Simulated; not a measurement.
# P: rigid cleavage

This session takes P and sets out to open the crystal across a (0 0 1) plane.

Method: DFT PBEsol, scalar-relativistic, plane waves, PAW.

1 further run of the same task is left out (it didn't finish).

### 1 The starting structure

It takes space group P4/mmm (No. 123, tetragonal). The conventional cell has a = 4.273 Å, b = 4.273 Å, c = 4.378 Å, α = 90.00°, β = 90.00°, γ = 90.00°. P (site symmetry 4/mmm) has 6 P at 4.27 to 4.38 Å in its first shell of neighbours.

Coordinates:

```cif
data_structure
_symmetry_space_group_name_H-M 'P 1'
_symmetry_Int_Tables_number 1
_cell_length_a 4.2729
_cell_length_b 4.2729
_cell_length_c 8.7560
_cell_angle_alpha 90.000
_cell_angle_beta 90.000
_cell_angle_gamma 90.000
_cell_volume 159.86
loop_
_atom_site_label
_atom_site_type_symbol
_atom_site_fract_x
_atom_site_fract_y
_atom_site_fract_z
_atom_site_occupancy
P1 P 0.00000 0.00000 0.00000 1
P2 P 0.00000 0.00000 0.50000 1
```

The cell is taken as given, not relaxed at this level.

### 2 The undisturbed cell

Input file input.yaml:

```yaml
crystal:
  lattice:
    - [-4.2729048574, 0.0, 0.0]
    - [0.0, -4.2729048574, 0.0]
    - [0.0, 0.0, 8.756]
  atoms:
    - { symbol: P, position: [0.0, 0.0, 0.0] }
    - { symbol: P, position: [0.0, 0.0, 0.5] }
basis:
  ecutwfc: 420
kpoints:
  mp_grid: { grid: [11, 11, 6] }
hamiltonian:
  xc: pbesol
scf:
  occupations: { method: gaussian, width: 0.15 }
output:
  forces: true
  stress: true
  eigenvalues: true
```

Command:

```console
$ dft run input.yaml --threads 2 --pin off --max-ram 5120MiB --backend cpu --events-out ev --progress --plain --runs-dir out
```

Log (excerpt; [...] marks lines left out):

```text
Warning: RAYON_NUM_THREADS=2 ignored (pool sized by the plan → 2); use --threads N
[...]
Pseudopotentials: kind: paw
Pseudopotential: P, paw, valence charge 5, recommended cutoff 420 eV (normal), P.paw
Functional definition: PBEsol
[...]
Crystal: 2 atoms, lattice volume = 159.865 Å³
Basis set: ecut = 420 eV, 3117 PW (Γ), exchange–correlation on 60×60×120 points (8 copies of the dense FFT grid, shifted against one another)
Bands: 9, of which v1, the nominal top of the filled ones, is band 5 counted from 1 (4 counted from 0)
Symmetry: 32 space group operations
Space group: P4/mmm (ITA 123), of the structure as read, at distance tolerance 5.4e-5 Å
k-points: 84 of 726
[...]
SCF converged after 6 iterations
Free energy (F): -1470.937528 eV
[...]
E sigma→0 (E₀):  -1470.900080 eV
Entropy (-TS):   -0.074897 eV (-37.448 meV/atom)
Fermi energy:    -2.831987 eV
[...]
--- Forces (eV/Å), atoms counted from 1 ---
  atom   1  P      0.00000000     0.00000000     0.00000000
  atom   2  P      0.00000000     0.00000000    -0.00000000
[...]
--- Stress (GPa, compression-positive) ---
       -3.990506      -0.000000       0.000000
       -0.000000      -3.990506       0.000000
        0.000000       0.000000      -3.557531
  P = ⅓ Tr σ = -3.8462 GPa (-38.462 kbar)
--- Band table (eV; the first three rows and the last of 84) ---
  k-point 0: bands = ["-11.5634", "-11.4221", "-3.6143", "-2.3843", "-2.2754", "-2.2754", "-2.1538", "-2.1538", "1.8015"]
[...]
```

Wall time 3.7 s (2 threads of Arm Neoverse V1, shared host); peak memory 0.42 GiB.

The cell is repeated 2 times, 2 atoms in all. The reference gives a free energy of -1470.9375 eV, pressure -3.85 GPa, largest force 0.000 eV/Å and gap on the mesh none (metal).

### 3 Variant: ecutwfc 450 eV, occupations.method tetrahedron_uncorrected, accuracy medium, width left out

input.yaml: that of step 2 with these lines changed.

```diff
@@ -9,3 +9,3 @@
 basis:
-  ecutwfc: 420
+  ecutwfc: "450 eV"
 kpoints:
@@ -15,6 +15,7 @@
 scf:
-  occupations: { method: gaussian, width: 0.15 }
+  occupations: { method: tetrahedron_uncorrected }
 output:
   forces: true
+  eigenvalues: true
   stress: true
-  eigenvalues: true
+accuracy: medium
```

Command:

```console
$ dft run input.yaml --threads 2 --pin off --max-ram 5120MiB --backend cpu --events-out ev --progress --plain --runs-dir out
```

Log (excerpt; [...] marks lines left out):

```text
Warning: RAYON_NUM_THREADS=2 ignored (pool sized by the plan → 2); use --threads N
[...]
Pseudopotentials: kind: paw
Pseudopotential: P, paw, valence charge 5, recommended cutoff 420 eV (normal), P.paw
Functional definition: PBEsol
[...]
Crystal: 2 atoms, lattice volume = 159.865 Å³
Basis set: ecut = 450 eV, 3495 PW (Γ), exchange–correlation on 60×60×128 points (8 copies of the dense FFT grid, shifted against one another)
[...]
--- Forces (eV/Å), atoms counted from 1 ---
  atom   1  P     -0.00000000     0.00000000     0.00000000
  atom   2  P     -0.00000000     0.00000000    -0.00000000
[...]
--- Stress (GPa, compression-positive) ---
       -3.971622       0.000000       0.000000
        0.000000      -3.971622       0.000000
        0.000000       0.000000      -3.593278
  P = ⅓ Tr σ = -3.8455 GPa (-38.455 kbar)
--- Band table (eV; the first three rows and the last of 84) ---
  k-point 0: bands = ["-11.5653", "-11.4240", "-3.6175", "-2.3873", "-2.2766", "-2.2766", "-2.1550", "-2.1550", "1.7972"]
[...]
```

Run time: 4.1 s. Hardware: 2 threads of Arm Neoverse V1, shared host; peak memory 0.43 GiB.

```
    run     ending         energy change  pressure (GPa)  gap (eV)  force (eV/Å)  cycles   time
 step 2  converged                     0            -3.8      0.00          0.00       6  3.7 s
variant  converged  +18.8 meV/atom (σ→0)            -3.8      0.00          0.00       7  4.1 s
```

Changing the cutoff, smearing and accuracy level moves the energy by +18.8 meV/atom (σ→0 values). More than one kind of setting changed, and this run alone doesn't tell their shares apart.

### 4 The scan: rigid cleavage

The cut lies on the cell's a–b face, a (0 0 1) plane of area 18.26 Å², between layers 4.38 Å apart (P below, P above); the cell is 8.8 Å thick. Vector c is lengthened by d along the normal with the atoms' Cartesian places fixed: one unrelaxed cut per cell.

### 5 d = 1.00 Å

input.yaml: that of step 2 with these lines changed.

```diff
@@ -4,6 +4,6 @@
     - [0.0, -4.2729048574, 0.0]
-    - [0.0, 0.0, 8.756]
+    - [0.0, 0.0, 9.756]
   atoms:
-    - { symbol: P, position: [0.0, 0.0, 0.0] }
-    - { symbol: P, position: [0.0, 0.0, 0.5] }
+    - { symbol: P, position: [0.0, 0.0, 0.6731242312] }
+    - { symbol: P, position: [0.0, 0.0, 0.2243747437] }
 basis:
```

Command:

```console
$ dft run input.yaml --threads 2 --pin off --max-ram 5120MiB --backend cpu --events-out ev --progress --plain --runs-dir out
```

Log (excerpt; [...] marks lines left out):

```text
Warning: RAYON_NUM_THREADS=2 ignored (pool sized by the plan → 2); use --threads N
[...]
Pseudopotentials: kind: paw
Pseudopotential: P, paw, valence charge 5, recommended cutoff 420 eV (normal), P.paw
Functional definition: PBEsol
[...]
Crystal: 2 atoms, lattice volume = 178.122 Å³
Basis set: ecut = 420 eV, 3465 PW (Γ), exchange–correlation on 60×60×144 points (8 copies of the dense FFT grid, shifted against one another)
[...]
--- Forces (eV/Å), atoms counted from 1 ---
  atom   1  P      0.00000000     0.00000000    -0.55118224
  atom   2  P     -0.00000000     0.00000000     0.55118224
[...]
--- Stress (GPa, compression-positive) ---
       -3.586368      -0.000000      -0.000000
       -0.000000      -3.586368       0.000000
       -0.000000       0.000000      -2.494200
  P = ⅓ Tr σ = -3.2223 GPa (-32.223 kbar)
--- Band table (eV; the first three rows and the last of 84) ---
  k-point 0: bands = ["-11.7924", "-11.7126", "-3.6932", "-2.8982", "-2.5094", "-2.5094", "-2.4394", "-2.4394", "1.4639"]
[...]
```

Wall time 5 s (2 threads of Arm Neoverse V1, shared host); peak memory 0.45 GiB.

### 6 At d = 3.00 Å

Input file input.yaml:

```yaml
crystal:
  lattice:
    - [-4.2729048574, 0.0, 0.0]
    - [0.0, -4.2729048574, 0.0]
    - [0.0, 0.0, 11.756]
  atoms:
    - { symbol: P, position: [0.0, 0.0, 0.5586083702] }
    - { symbol: P, position: [0.0, 0.0, 0.1862027901] }
basis:
  ecutwfc: 420
kpoints:
  mp_grid: { grid: [11, 11, 6] }
hamiltonian:
  xc: pbesol
scf:
  occupations: { method: gaussian, width: 0.15 }
output:
  forces: true
  stress: true
  eigenvalues: true
```

Command:

```console
$ dft run input.yaml --threads 2 --pin off --max-ram 5120MiB --backend cpu --events-out ev --progress --plain --runs-dir out
```

Log (excerpt; [...] marks lines left out):

```text
Warning: RAYON_NUM_THREADS=2 ignored (pool sized by the plan → 2); use --threads N
[...]
Pseudopotentials: kind: paw
Pseudopotential: P, paw, valence charge 5, recommended cutoff 420 eV (normal), P.paw
Functional definition: PBEsol
[...]
Crystal: 2 atoms, lattice volume = 214.638 Å³
Basis set: ecut = 420 eV, 4167 PW (Γ), exchange–correlation on 60×60×160 points (8 copies of the dense FFT grid, shifted against one another)
[...]
--- Forces (eV/Å), atoms counted from 1 ---
  atom   1  P      0.00000000     0.00000000    -0.60940842
  atom   2  P     -0.00000000     0.00000000     0.60940842
[...]
--- Stress (GPa, compression-positive) ---
       -2.970514      -0.000000       0.000000
       -0.000000      -2.970514       0.000000
        0.000000       0.000000      -1.996539
  P = ⅓ Tr σ = -2.6459 GPa (-26.459 kbar)
--- Band table (eV; the first three rows and the last of 84) ---
  k-point 0: bands = ["-12.2076", "-12.1382", "-4.0406", "-3.4229", "-2.9248", "-2.9248", "-2.8649", "-2.8649", "1.0184"]
[...]
```

Wall time 5.1 s (2 threads of Arm Neoverse V1, shared host); peak memory 0.48 GiB.

### 7 Changed: mp_grid.grid [4, 4, 2]

input.yaml: that of step 6 with these lines changed.

```diff
@@ -11,3 +11,3 @@
 kpoints:
-  mp_grid: { grid: [11, 11, 6] }
+  mp_grid: { grid: [4, 4, 2] }
 hamiltonian:
@@ -18,3 +18,3 @@
   forces: true
+  eigenvalues: true
   stress: true
-  eigenvalues: true
```

Command:

```console
$ dft run input.yaml --threads 2 --pin off --max-ram 5120MiB --backend cpu --events-out ev --progress --plain --runs-dir out
```

Log (excerpt; [...] marks lines left out):

```text
Warning: RAYON_NUM_THREADS=2 ignored (pool sized by the plan → 2); use --threads N
[...]
Pseudopotentials: kind: paw
Pseudopotential: P, paw, valence charge 5, recommended cutoff 420 eV (normal), P.paw
Functional definition: PBEsol
[...]
Crystal: 2 atoms, lattice volume = 214.638 Å³
Basis set: ecut = 420 eV, 4167 PW (Γ), exchange–correlation on 60×60×160 points (8 copies of the dense FFT grid, shifted against one another)
[...]
--- Forces (eV/Å), atoms counted from 1 ---
  atom   1  P     -0.00000000     0.00000000    -0.63148933
  atom   2  P      0.00000000     0.00000000     0.63148933
[...]
--- Stress (GPa, compression-positive) ---
       -2.551366      -0.000000       0.000000
       -0.000000      -2.551366      -0.000000
        0.000000      -0.000000      -2.068175
  P = ⅓ Tr σ = -2.3903 GPa (-23.903 kbar)
--- Band table (eV; the first three rows and the last of 12) ---
  k-point 0: bands = ["-12.1837", "-12.1141", "-4.0262", "-3.4061", "-2.9044", "-2.9044", "-2.8443", "-2.8443", "1.0126"]
[...]
```

It took 1.1 s on 2 threads of Arm Neoverse V1, shared host; peak memory 0.35 GiB.

```
    run     ending   energy change  pressure (GPa)  gap (eV)  force (eV/Å)  cycles   time
 step 6  converged               0            -2.6      0.00          0.61       7  5.1 s
variant  converged  +71.0 meV/atom            -2.4      0.00          0.63       8  1.1 s
```

Changing the k-point mesh moves the energy by +71.0 meV/atom, and the largest force goes from 0.61 to 0.63 eV/Å. The energy is not variational in the mesh, so the sign tells nothing. Cost: 8 SCF cycles against 7, 1.1 s against 5.1 s. The variant is not converged in its settings.

### 8 At d = 0.50 Å

Input file input.yaml:

```yaml
crystal:
  lattice:
    - [-4.2729048574, 0.0, 0.0]
    - [0.0, -4.2729048574, 0.0]
    - [0.0, 0.0, 9.256]
  atoms:
    - { symbol: P, position: [0.0, 0.0, 0.709485739] }
    - { symbol: P, position: [0.0, 0.0, 0.2364952463] }
basis:
  ecutwfc: 420
kpoints:
  mp_grid: { grid: [11, 11, 6] }
hamiltonian:
  xc: pbesol
scf:
  occupations: { method: gaussian, width: 0.15 }
output:
  forces: true
  stress: true
  eigenvalues: true
```

Command:

```console
$ dft run input.yaml --threads 2 --pin off --max-ram 5120MiB --backend cpu --events-out ev --progress --plain --runs-dir out
```

Log (excerpt; [...] marks lines left out):

```text
[...]
SCF converged after 7 iterations
Free energy (F): -1470.817000 eV
[...]
E sigma→0 (E₀):  -1470.778740 eV
Entropy (-TS):   -0.076521 eV (-38.261 meV/atom)
Fermi energy:    -2.969099 eV
[...]
--- Forces (eV/Å), atoms counted from 1 ---
  atom   1  P      0.00000000     0.00000000    -0.41294026
  atom   2  P      0.00000000     0.00000000     0.41294026
[...]
--- Stress (GPa, compression-positive) ---
       -3.789018       0.000000       0.000000
        0.000000      -3.789018       0.000000
        0.000000       0.000000      -2.813679
  P = ⅓ Tr σ = -3.4639 GPa (-34.639 kbar)
--- Band table (eV; the first three rows and the last of 84) ---
  k-point 0: bands = ["-11.6790", "-11.5819", "-3.6364", "-2.6848", "-2.3948", "-2.3948", "-2.3097", "-2.3097", "1.6165"]
[...]
```

It took 4.3 s on 2 threads of Arm Neoverse V1, shared host; peak memory 0.43 GiB.

### 9 At d = 2.00 Å

input.yaml: that of step 8 with these lines changed.

```diff
@@ -4,6 +4,6 @@
     - [0.0, -4.2729048574, 0.0]
-    - [0.0, 0.0, 9.256]
+    - [0.0, 0.0, 10.756]
   atoms:
-    - { symbol: P, position: [0.0, 0.0, 0.709485739] }
-    - { symbol: P, position: [0.0, 0.0, 0.2364952463] }
+    - { symbol: P, position: [0.0, 0.0, 0.6105429528] }
+    - { symbol: P, position: [0.0, 0.0, 0.2035143176] }
 basis:
```

Command:

```console
$ dft run input.yaml --threads 2 --pin off --max-ram 5120MiB --backend cpu --events-out ev --progress --plain --runs-dir out
```

Log (excerpt; [...] marks lines left out):

```text
[...]
SCF converged after 7 iterations
Free energy (F): -1470.766634 eV
[...]
E sigma→0 (E₀):  -1470.730044 eV
Entropy (-TS):   -0.073181 eV (-36.590 meV/atom)
Fermi energy:    -3.314557 eV
[...]
--- Forces (eV/Å), atoms counted from 1 ---
  atom   1  P      0.00000000     0.00000000    -0.60429764
  atom   2  P      0.00000000     0.00000000     0.60429764
[...]
--- Stress (GPa, compression-positive) ---
       -3.247301       0.000000       0.000000
        0.000000      -3.247301       0.000000
        0.000000       0.000000      -2.192286
  P = ⅓ Tr σ = -2.8956 GPa (-28.956 kbar)
--- Band table (eV; the first three rows and the last of 84) ---
  k-point 0: bands = ["-12.0136", "-11.9429", "-3.8633", "-3.2029", "-2.7308", "-2.7308", "-2.6695", "-2.6695", "1.2044"]
[...]
```

It took 5.1 s on 2 threads of Arm Neoverse V1, shared host; peak memory 0.46 GiB.

### 10 Changed: dispersion d3bjatm, scf.algorithm direct_min

input.yaml: that of step 9 with these lines changed.

```diff
@@ -14,7 +14,9 @@
   xc: pbesol
+  dispersion: d3bjatm
 scf:
   occupations: { method: gaussian, width: 0.15 }
+  algorithm: direct_min
 output:
   forces: true
+  eigenvalues: true
   stress: true
-  eigenvalues: true
```

Command:

```console
$ dft run input.yaml --threads 2 --pin off --max-ram 5120MiB --backend cpu --events-out ev --progress --plain --runs-dir out
```

Log (excerpt; [...] marks lines left out):

```text
Warning: RAYON_NUM_THREADS=2 ignored (pool sized by the plan → 2); use --threads N
[...]
Pseudopotentials: kind: paw
Pseudopotential: P, paw, valence charge 5, recommended cutoff 420 eV (normal), P.paw
Functional definition: PBEsol
[...]
Crystal: 2 atoms, lattice volume = 196.380 Å³
Basis set: ecut = 420 eV, 3819 PW (Γ), exchange–correlation on 60×60×144 points (8 copies of the dense FFT grid, shifted against one another)
[...]
--- Forces (eV/Å), atoms counted from 1 ---
  atom   1  P      0.00000000     0.00000000    -0.61727626
  atom   2  P      0.00000000     0.00000000     0.61727626
[...]
--- Stress (GPa, compression-positive) ---
       -3.377008       0.000000       0.000000
        0.000000      -3.377008       0.000000
        0.000000       0.000000      -2.302830
  P = ⅓ Tr σ = -3.0189 GPa (-30.189 kbar)
--- Band table (eV; the first three rows and the last of 84) ---
  k-point 0: bands = ["-12.0138", "-11.9431", "-3.8635", "-3.2031", "-2.7310", "-2.7310", "-2.6697", "-2.6697", "1.2043"]
[...]
```

It took 14 s on 2 threads of Arm Neoverse V1, shared host; peak memory 0.54 GiB.

```
    run     ending                                    energy change  pressure (GPa)  gap (eV)  force (eV/Å)  cycles   time
 step 9  converged                                                0            -2.9      0.00          0.60       7  5.1 s
variant  converged  -64.5 meV/atom (offset of the dispersion model)            -3.0      0.00          0.62       6   14 s
```

Changing the dispersion term and solver moves the energy by -64.5 meV/atom. The dispersion term adds attraction between atoms and pulls the pressure down. Cost: 6 SCF cycles against 7, 14 s against 5.1 s.

### 11 At d = 6.00 Å

Input file input.yaml:

```yaml
crystal:
  lattice:
    - [-4.2729048574, 0.0, 0.0]
    - [0.0, -4.2729048574, 0.0]
    - [0.0, 0.0, 14.756]
  atoms:
    - { symbol: P, position: [0.0, 0.0, 0.445039306] }
    - { symbol: P, position: [0.0, 0.0, 0.1483464353] }
basis:
  ecutwfc: 420
kpoints:
  mp_grid: { grid: [11, 11, 6] }
hamiltonian:
  xc: pbesol
scf:
  occupations: { method: gaussian, width: 0.15 }
output:
  forces: true
  stress: true
  eigenvalues: true
```

Command:

```console
$ dft run input.yaml --threads 2 --pin off --max-ram 5120MiB --backend cpu --events-out ev --progress --plain --runs-dir out
```

Log (excerpt; [...] marks lines left out):

```text
Warning: RAYON_NUM_THREADS=2 ignored (pool sized by the plan → 2); use --threads N
[...]
Pseudopotentials: kind: paw
Pseudopotential: P, paw, valence charge 5, recommended cutoff 420 eV (normal), P.paw
Functional definition: PBEsol
[...]
Crystal: 2 atoms, lattice volume = 269.411 Å³
Basis set: ecut = 420 eV, 5265 PW (Γ), exchange–correlation on 60×60×200 points (8 copies of the dense FFT grid, shifted against one another)
[...]
--- Forces (eV/Å), atoms counted from 1 ---
  atom   1  P      0.00000000     0.00000000    -0.61022161
  atom   2  P      0.00000000     0.00000000     0.61022161
[...]
--- Stress (GPa, compression-positive) ---
       -2.366510       0.000000       0.000000
        0.000000      -2.366510       0.000000
        0.000000       0.000000      -1.588758
  P = ⅓ Tr σ = -2.1073 GPa (-21.073 kbar)
--- Band table (eV; the first three rows and the last of 84) ---
  k-point 0: bands = ["-12.6378", "-12.5686", "-4.4633", "-3.8648", "-3.3549", "-3.3549", "-3.2953", "-3.2953", "0.7110"]
[...]
```

Run time: 6.5 s. Hardware: 2 threads of Arm Neoverse V1, shared host; peak memory 0.55 GiB.

### 12 d = -0.30 Å

Input file input.yaml:

```yaml
crystal:
  lattice:
    - [-4.2729048574, 0.0, 0.0]
    - [0.0, -4.2729048574, 0.0]
    - [0.0, 0.0, 8.456]
  atoms:
    - { symbol: P, position: [0.0, 0.0, 0.7766083254] }
    - { symbol: P, position: [0.0, 0.0, 0.2588694418] }
basis:
  ecutwfc: 420
kpoints:
  mp_grid: { grid: [11, 11, 6] }
hamiltonian:
  xc: pbesol
scf:
  occupations: { method: gaussian, width: 0.15 }
output:
  forces: true
  stress: true
  eigenvalues: true
```

Command:

```console
$ dft run input.yaml --threads 2 --pin off --max-ram 5120MiB --backend cpu --events-out ev --progress --plain --runs-dir out
```

Log (excerpt; [...] marks lines left out):

```text
[...]
SCF converged after 7 iterations
Free energy (F): -1471.106177 eV
[...]
E sigma→0 (E₀):  -1471.073387 eV
Entropy (-TS):   -0.065581 eV (-32.791 meV/atom)
Fermi energy:    -2.726845 eV
[...]
--- Forces (eV/Å), atoms counted from 1 ---
  atom   1  P      0.00000000     0.00000000     0.46028090
  atom   2  P      0.00000000     0.00000000    -0.46028090
[...]
--- Stress (GPa, compression-positive) ---
       -4.072423       0.000000       0.000000
        0.000000      -4.072423       0.000000
        0.000000       0.000000      -4.420505
  P = ⅓ Tr σ = -4.1885 GPa (-41.885 kbar)
--- Band table (eV; the first three rows and the last of 84) ---
  k-point 0: bands = ["-11.4848", "-11.2899", "-3.6117", "-2.1922", "-2.1922", "-2.1260", "-2.0284", "-2.0284", "1.9436"]
[...]
```

It took 4 s on 2 threads of Arm Neoverse V1, shared host; peak memory 0.42 GiB.

### 13 d = 0.25 Å

Input file input.yaml:

```yaml
crystal:
  lattice:
    - [-4.2729048574, 0.0, 0.0]
    - [0.0, -4.2729048574, 0.0]
    - [0.0, 0.0, 9.006]
  atoms:
    - { symbol: P, position: [0.0, 0.0, 0.7291805463] }
    - { symbol: P, position: [0.0, 0.0, 0.2430601821] }
basis:
  ecutwfc: 420
kpoints:
  mp_grid: { grid: [11, 11, 6] }
hamiltonian:
  xc: pbesol
scf:
  occupations: { method: gaussian, width: 0.15 }
output:
  forces: true
  stress: true
  eigenvalues: true
```

Command:

```console
$ dft run input.yaml --threads 2 --pin off --max-ram 5120MiB --backend cpu --events-out ev --progress --plain --runs-dir out
```

Log (excerpt; [...] marks lines left out):

```text
Warning: RAYON_NUM_THREADS=2 ignored (pool sized by the plan → 2); use --threads N
[...]
Pseudopotentials: kind: paw
Pseudopotential: P, paw, valence charge 5, recommended cutoff 420 eV (normal), P.paw
Functional definition: PBEsol
[...]
Crystal: 2 atoms, lattice volume = 164.429 Å³
Basis set: ecut = 420 eV, 3175 PW (Γ), exchange–correlation on 60×60×128 points (8 copies of the dense FFT grid, shifted against one another)
[...]
--- Forces (eV/Å), atoms counted from 1 ---
  atom   1  P      0.00000000     0.00000000    -0.25657454
  atom   2  P      0.00000000     0.00000000     0.25657454
[...]
--- Stress (GPa, compression-positive) ---
       -3.894509       0.000000       0.000000
        0.000000      -3.894509       0.000000
        0.000000       0.000000      -3.103003
  P = ⅓ Tr σ = -3.6307 GPa (-36.307 kbar)
--- Band table (eV; the first three rows and the last of 84) ---
  k-point 0: bands = ["-11.6223", "-11.5081", "-3.6213", "-2.5497", "-2.3367", "-2.3367", "-2.2372", "-2.2372", "1.7027"]
[...]
```

It took 4.1 s on 2 threads of Arm Neoverse V1, shared host; peak memory 0.43 GiB.

[end of part 1 of 2]
